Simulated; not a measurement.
# C on AlNi (110), part 2 of 4

Aim: for AlNi, cut and relax a (110) slab, then compare the adsorption sites of C.

DFT PBEsol, scalar-relativistic, plane waves, PAW. The steps go on from the part before.

### Step 4. C at the top (Al) site

input.yaml reads:

```yaml
crystal:
  lattice:
    - [2.862165552, 0.0, 0.0]
    - [0.0, 4.0477133414, 0.0]
    - [0.0, 0.0, 25.0715700121]
  atoms:
    - { symbol: Al, position: [0.0, 0.5, 0.3390294264] }
    - { symbol: Ni, position: [0.5, 0.0, 0.3390294264] }
    - { symbol: Al, position: [0.0, 0.0, 0.4197525989] }
    - { symbol: Ni, position: [0.5, 0.5, 0.4197525989] }
    - { symbol: Al, position: [0.0, 0.5, 0.5003066694] }
    - { symbol: Ni, position: [0.5, 0.0, 0.4992450394] }
    - { symbol: Al, position: [0.0, 0.0, 0.5837646589] }
    - { symbol: Ni, position: [0.5, 0.5, 0.5762809281] }
    - { symbol: C, position: [0.0, 0.0, 0.6627385724] }
basis:
  ecutwfc: 420
kpoints:
  mp_grid: { grid: [10, 7, 1] }
hamiltonian:
  xc: pbesol
scf:
  occupations: { method: gaussian, width: 0.1 }
output:
  forces: true
  eigenvalues: true
  write_density: true
  write_potential: true
  elf: true
  volumetric_format: npy
relax:
  adjacent_minimum: "off"
  f_tol: 0.03
  max_steps: 70
  constraints: [{ sites: [0, 1, 2, 3] }]
efield:
  axis: 3
  dipole_correction: true
  ramp_width: 0.04
```

Command:

```bash
> dft run input.yaml --threads 2 --pin off --max-ram 5120MiB --backend cpu --events-out ev --progress --plain --runs-dir out
```

Log:

```text
Warning: RAYON_NUM_THREADS=2 ignored (pool sized by the plan → 2); use --threads N
Engine: dft, aarch64-unknown-linux-gnu
Pseudopotentials: kind: paw
Pseudopotential: Al, paw, valence charge 3, recommended cutoff 420 eV (normal), Al.paw
Pseudopotential: Ni, paw, valence charge 18, recommended cutoff 420 eV (normal), Ni.paw
Pseudopotential: C, paw, valence charge 4, recommended cutoff 420 eV (normal), C.paw
Functional definition: PBEsol
  exchange = pbesol_x
  correlation = pbesol_c
Crystal: 9 atoms, lattice volume = 290.460 Å³
Basis set: ecut = 420 eV, 5711 PW (Γ), exchange–correlation on 40×60×360 points (8 copies of the dense FFT grid, shifted against one another)
Bands: 53, of which v1, the nominal top of the filled ones, is band 44 counted from 1 (43 counted from 0)
Symmetry: 4 space group operations
Space group: Pmm2 (ITA 25), of the structure as read, at distance tolerance 6.6e-5 Å
k-points: 24 of 70
Non-local potential: Al, projectors of the file, l = 0: 2, l = 1: 2, l = 2: 1
Non-local potential: Ni, projectors of the file, l = 0: 3, l = 1: 2, l = 2: 3, l = 3: 1
Non-local potential: C, projectors of the file, l = 0: 2, l = 1: 2, l = 2: 1
PAW form: soft (Blöchl's): semilocal exchange-correlation on the pseudo side does not see the compensation charge
PAW frozen core: Al, regenerated for the run's functional, and the local potential with it (the file was generated under x = pbe(κ = 0.804, μ = 0.2195149727645171), c = pbe(β = 0.06672455060314922))
PAW frozen core: Ni, regenerated for the run's functional, and the local potential with it (the file was generated under x = pbe(κ = 0.804, μ = 0.2195149727645171), c = pbe(β = 0.06672455060314922))
PAW frozen core: C, regenerated for the run's functional, and the local potential with it (the file was generated under x = pbe(κ = 0.804, μ = 0.2195149727645171), c = pbe(β = 0.06672455060314922))
PAW one-centre angular grid: Al, 110 points (default); XC on 64 Gauss nodes
PAW one-centre angular grid: Ni, 590 points (default); XC on 64 Gauss nodes
PAW one-centre angular grid: C, 110 points (default); XC on 64 Gauss nodes
Initial density: superposition of atomic densities (neutral atoms: chi_scale 0, normalization atom), corrected by the library's trained network
Initial wavefunctions: pseudopotential atomic-orbital guess
Functional: x = pbesol(κ = 0.804, μ = 0.12345679012345678), c = pbesol(β = 0.046)
SCF iter   1: F=—  HF=-25562.046756 eV  |F-HF|=—  |Δ(HF+E_count)|=         —  Δρ=1.82e-2  dr2=1.08e1  ethr=1.77e-3  p=-0.168 e·Å  D=-1.05e-1 V/Å  ΔV_dip=2.63 eV  dr2_dipole=5.09e0  V_vac-E_F(+/−)=7.32/4.69 eV  ⟨swp⟩=12.1  Hψ=6640  notcnv=0  defer=3
efield: sawtooth ramp at fractional position 0.9809 (placed from the atoms, in the widest stretch of the axis that holds none; the zero of the levels goes with the place), width 0.0400; the density the first Hamiltonian is built on has a dipole p = -0.168 e·Å; the dipole correction subtracts the counter field D = -1.05e-1 V/Å, which shifts the + side's vacuum level by +2.63 eV against the − side's; the planar-averaged density in the ramp window peaks in size at 1.8e-5 e/Å³
preconditioner: auto → LDOS  [metal: Δε(μ)=0.011 eV  Ē_g=5.700 eV  σ=0.100 eV  W_gap=0.06  n_scr=48 (ndim 8)  ℏωp=16.3 eV  f_vac=0.562  D(μ)=5.19/eV (n_scr^D=28)  β→1.0]
SCF iter   2: F=—  HF=-25561.956815 eV  |F-HF|=—  |Δ(HF+E_count)|=   8.99e-2  Δρ=2.58e-2  dr2=1.30e0  ethr=1.77e-3  p=-0.118 e·Å  D=-7.37e-2 V/Å  ΔV_dip=1.85 eV  dr2_dipole=4.16e-2  V_vac-E_F(+/−)=7.07/5.23 eV  ⟨swp⟩=2.2  Hψ=2110  notcnv=0  defer=59
SCF iter   3: F=—  HF=-25561.800661 eV  |F-HF|=—  |Δ(HF+E_count)|=   1.56e-1  Δρ=5.30e-3  dr2=1.01e-1  ethr=1.48e-3  p=-0.126 e·Å  D=-7.84e-2 V/Å  ΔV_dip=1.97 eV  dr2_dipole=1.16e-2  V_vac-E_F(+/−)=7.08/5.11 eV  ⟨swp⟩=2.0  Hψ=1832  notcnv=0  defer=59
SCF iter   4: F=—  HF=-25561.803490 eV  |F-HF|=—  |Δ(HF+E_count)|=   2.83e-3  Δρ=2.19e-3  dr2=1.77e-2  ethr=1.14e-4  p=-0.132 e·Å  D=-8.22e-2 V/Å  ΔV_dip=2.06 eV  dr2_dipole=3.37e-5  V_vac-E_F(+/−)=7.10/5.04 eV  ⟨swp⟩=2.0  Hψ=1875  notcnv=0  defer=60
SCF iter   5: F=—  HF=-25561.805310 eV  |F-HF|=—  |Δ(HF+E_count)|=   1.82e-3  Δρ=1.37e-3  dr2=5.14e-3  ethr=2.01e-5  p=-0.134 e·Å  D=-8.32e-2 V/Å  ΔV_dip=2.09 eV  dr2_dipole=4.81e-5  V_vac-E_F(+/−)=7.11/5.02 eV  ⟨swp⟩=2.2  Hψ=1927  notcnv=0  defer=60
SCF iter   6: F=—  HF=-25561.805143 eV  |F-HF|=—  |Δ(HF+E_count)|=   1.68e-4  Δρ=5.04e-4  dr2=7.31e-4  ethr=5.84e-6  p=-0.134 e·Å  D=-8.38e-2 V/Å  ΔV_dip=2.10 eV  dr2_dipole=2.15e-5  V_vac-E_F(+/−)=7.11/5.01 eV  ⟨swp⟩=2.0  Hψ=1747  notcnv=0  defer=60
SCF iter   7: F=—  HF=-25561.805190 eV  |F-HF|=—  |Δ(HF+E_count)|=   4.68e-5  Δρ=1.57e-4  dr2=8.00e-5  ethr=8.31e-7  p=-0.135 e·Å  D=-8.40e-2 V/Å  ΔV_dip=2.11 eV  dr2_dipole=1.41e-5  V_vac-E_F(+/−)=7.12/5.01 eV  ⟨swp⟩=2.0  Hψ=1836  notcnv=0  defer=60
SCF iter   8: F=-25561.805214 eV  HF=-25561.805208 eV  |F-HF|=5.35e-6  |Δ(HF+E_count)|=   1.88e-5  Δρ=4.90e-5  dr2=5.15e-6  ethr=2.56e-8  p=-0.135 e·Å  D=-8.41e-2 V/Å  ΔV_dip=2.11 eV  dr2_dipole=1.15e-8  V_vac-E_F(+/−)=7.12/5.01 eV  ⟨swp⟩=25.0  Hψ=15463  notcnv=0
SCF 1 converged in 8 iterations: F = -25561.805214 eV  dr2 = 5.15e-6
relax step   1: F+E_penalty+E_count = -25561.80521367 eV  Δ(F+E_penalty+E_count) = +0.000e0 eV  max|allowed force component| = 4.249e-1 eV/Å  Δτ_max = 0.0000 Å  (8 SCF iters, dr2 threshold 2.25e-5 eV, accepted)
[... 13 lines left out ...]
relax step   2: F+E_penalty+E_count = -25561.84893150 eV  Δ(F+E_penalty+E_count) = -4.372e-2 eV  max|allowed force component| = 4.098e-1 eV/Å  Δτ_max = 0.0739 Å  (7 SCF iters, dr2 threshold 1.13e-5 eV, accepted)
[... 12 lines left out ...]
relax step   3: F+E_penalty+E_count = -25561.92154951 eV  Δ(F+E_penalty+E_count) = -7.262e-2 eV  max|allowed force component| = 3.688e-1 eV/Å  Δτ_max = 0.1951 Å  (8 SCF iters, dr2 threshold 1.05e-5 eV, accepted)
[... 9 lines left out ...]
relax step   4: F+E_penalty+E_count = -25561.92999782 eV  Δ(F+E_penalty+E_count) = -8.448e-3 eV  max|allowed force component| = 2.467e-1 eV/Å  Δτ_max = 0.0741 Å  (6 SCF iters, dr2 threshold 1.00e-4 eV, accepted)
[... 10 lines left out ...]
relax step   5: F+E_penalty+E_count = -25561.93848879 eV  Δ(F+E_penalty+E_count) = -8.491e-3 eV  max|allowed force component| = 8.174e-2 eV/Å  Δτ_max = 0.0657 Å  (7 SCF iters, dr2 threshold 2.73e-5 eV, accepted)
[... 16 lines left out ...]
relax step   6: F+E_penalty+E_count = -25561.93978908 eV  Δ(F+E_penalty+E_count) = -1.300e-3 eV  max|allowed force component| = 1.814e-2 eV/Å  Δτ_max = 0.0381 Å  (11 SCF iters, accepted)
WARN: The output density's exchange-correlation potential varies sharply where the density is thin. Do not read a vacuum level from v_tot or v_xc, or from such a field of the output density. On a cell that repeats whose density bears no net charge and no dipole along the vacuum's axis use v_es (v_loc + v_h of the components); under efield.dipole_correction with no amplitude use v_es + v_field, which holds any external_charges[].barrier, or the levels of the report's work_function block, which leave it out; under a non-zero efield.amplitude the vacuum is tilted and has no level; on a cell that repeats and bears such a dipole with no correction it is tilted too, and efield.dipole_correction with no amplitude gives each side of its ramp a level where efield: is served; in a cell that repeats whose density bears a net charge (total_charge, or a fill off its count) it is curved and has none; of a slab under crystal.periodic whose density bears no net charge use v_es, which has a level on each side, short of where the two are joined; of another it falls or rises all the way out and has none; of a slab beside external_charges read slab_vacuum_level instead, which it has where they leave it neutral. The grid or the basis barely resolves most such structure, and the values can differ between equally converged runs; as a rule a tighter scf.convergence.dr2_threshold does not remove it. Where the density itself ripples (under the LDA too) a higher basis.ecutwfc lessens it. The files hold the spikes' plane waves up to the density's cutoff. Files: v_tot_of_output_density and the like, and their columns of v_z.tsv (output.write_potential); v_xc_of_output_density and the like, and their columns of v_comp_z.tsv (output.write_potential_components). Measured: with its Gaussian average of σ = 0.25 Å subtracted twice, the exchange-correlation potential is over 0.1 eV at 13 of the grid points where the equally averaged density (valence and model cores) is under 1e-3 e/Å³, and 0.162 eV at the most among them, at an averaged density of 9.8e-4 e/Å³. The input density's (outcome.potential() and, of a run that writes arrays, v_tot and v_xc) is over 0.1 eV, so measured, at 19 points of its own thin density, 0.252 eV at the most. See output.write_potential in the manual, Limitations
SCF converged after 11 iterations
Free energy (F): -25561.939789 eV
Harris-Foulkes:  -25561.939789 eV  (|F-HF|=1.41e-8)
Internal energy: -25561.913684 eV  (E = F + TS)
E sigma→0 (E₀):  -25561.926737 eV
Entropy (-TS):   -0.026105 eV (-2.901 meV/atom)
Fermi energy:    0.828784 eV
Dipole field:    D = -0.083524 V/Å  (p = -0.134071 e·Å, saw-weighted, corrected)
Work function:   Φ+ = 7.1386 eV   Φ− = 5.0445 eV
Levels:          The Fermi level and band energies are counted from a zero that moves with the ramp; work functions are not
--- Per-component energies (eV) ---
  E_band       = -2437.571989
  E_kinetic    = 1313.096185
  E_local      = -126638.711206  (includes V_loc(G=0)·N_el)
  E_nonlocal   = 2629.393714
  E_hartree    = 61508.208798
  E_xc         = -540.387517
  E_vxc        = -609.269373  (∫ρ·V_xc dr)
  E_paw        = -8308.468368  (= ΣΔE_a)
  E_vpaw       = -2142.797778  (= ΣTr[D̂ρ^β])
  E_aug_tail   = 0.001812  (compensation charges beyond the density's cutoff)
  E_efield     = 0.005599  (sawtooth field / dipole correction)
  E_vefield    = -5.692788  (∫n·V_field dr)
  E_ewald      = 44474.060487
  E_core_change = 0.886812  (= ΣΔE_core)
  E_smearing   = -0.026105  (= −TS)
  E_closure    = -0.000000  (closes the sum)
  Σ components = -25561.939789   (vs F -25561.939789, Δ=0.00e0)
--- Forces (eV/Å), atoms counted from 1 ---
  atom   1  Al     0.00000000    -0.00000000    -0.54702176
  atom   2  Ni     0.00000000     0.00000000     0.76964656
  atom   3  Al     0.00000000    -0.00000000    -0.67456421
  atom   4  Ni     0.00000000     0.00000000     0.46164802
  atom   5  Al     0.00000000    -0.00000000    -0.01735518
  atom   6  Ni     0.00000000    -0.00000000    -0.01813569
  atom   7  Al     0.00000000     0.00000000     0.00055628
  atom   8  Ni     0.00000000     0.00000000     0.01752193
  atom   9  C      0.00000000     0.00000000     0.00769260
  max |Σ_I F_I| component: 1.14e-5 eV/Å
--- Band table (eV; the first three rows and the last of 24) ---
  k-point 0: bands = ["-102.3144", "-102.1716", "-101.7785", "-101.6416", "-62.9031", "-62.8795", "-62.8356", "-62.7335", "-62.7224", "-62.7222", "-62.4649", "-62.3344", "-62.2933", "-62.1927", "-62.1855", "-62.1197", "-10.1480", "-9.3882", "-8.0533", "-5.9203", "-4.2572", "-2.8942", "-2.5344", "-2.4626", "-2.2749", "-2.1051", "-2.0806", "-1.7563", "-1.3929", "-1.3296", "-1.2316", "-1.2272", "-0.9658", "-0.9305", "-0.9120", "-0.6866", "-0.5664", "-0.4234", "-0.3869", "-0.3008", "-0.2439", "-0.1913", "0.2365", "0.5123", "1.7978", "2.1161", "3.2450", "3.4590", "3.5868", "3.6704", "4.8301", "4.9855", "5.5386"]
[... 3 lines left out ...]
--- Relaxed structure (6 steps of the walk, 6 accepted, 0 SCFs on fresh bases) ---
  F+E_penalty+E_count = -25561.93978908 eV   max|allowed force component| = 1.814e-2 eV/Å
  atoms:
    - { symbol: Al, position: [0.0, 0.49999999999999994, 0.33902942640000006] }
    - { symbol: Ni, position: [0.5, 0.0, 0.33902942640000006] }
    - { symbol: Al, position: [0.0, 0.0, 0.41975259890000005] }
    - { symbol: Ni, position: [0.5, 0.49999999999999994, 0.41975259890000005] }
    - { symbol: Al, position: [0.0, 0.49999999999999994, 0.5036877616932516] }
    - { symbol: Ni, position: [0.5, -6.332876725572377e-19, 0.49740321162686946] }
    - { symbol: Al, position: [0.0, -2.8299757409224858e-18, 0.5755340740603033] }
    - { symbol: Ni, position: [0.5, 0.49999999999999994, 0.589840546634802] }
    - { symbol: C, position: [0.0, -3.3968480623520563e-18, 0.6528593194578408] }
```

Run time: 3 min. Hardware: 2 threads of Arm Neoverse V1, shared host; peak memory 0.67 GiB.

The steps of the relaxation:

```csv
step,energy from step 1 (eV/cell),largest force component (eV/Å)
1,0.0000,0.4249
2,-0.0437,0.4098
3,-0.1163,0.3688
4,-0.1248,0.2467
5,-0.1333,0.0817
6,-0.1346,0.0181
```

Step 1 is the start.

This gives work function 7.14 eV (top face), 5.04 eV (bottom face); dipole along +c -0.134 e·Å per cell.

Density in a lattice plane of the grid's cell (edges 2.86 and 25.07 Å, at 0.000 of the third edge), which holds Ni and Al and C.

Ten even steps from ' ' (0.00 e/Å³) to '@' (53.53 e/Å³):
```
            
            
            
            
            
            
            
            
            
    ..@@..  
            
            
    ..++..  
            
            
            
            
            
            
            
```
Columns run along the first of these edges and rows up along the second, over one cell in 6 and 20 even steps from the bottom left corner. Atoms in the plane (fractional): Ni at (0.50, 0.34), Al at (0.00, 0.42), Ni at (0.50, 0.50), Al at (0.00, 0.58), C at (0.00, 0.65).

ELF in the same plane.

Ten even steps from '0' (0.00) to '9' (0.92):
```
000000
000000
000000
000000
000000
994049
066266
333333
145454
324742
344344
025452
423532
321112
100000
000000
000000
000000
000000
000000
```
Columns run along the first of these edges and rows up along the second, over one cell in 6 and 20 even steps from the bottom left corner. Atoms in the plane (fractional): Ni at (0.50, 0.34), Al at (0.00, 0.42), Ni at (0.50, 0.50), Al at (0.00, 0.58), C at (0.00, 0.65).

Both are smooth fields of the valence electrons: close to the nuclei they are not physical.

The highest ELF values outside the cores: 0.96 beside C, off the lines to its neighbours, 0.7 Å from C; 0.90 on the C–Al line, 0.6 Å from C; 0.72 beside Al, off the lines to its neighbours, 1.1 Å from Al.

[end of part 2 of 4]
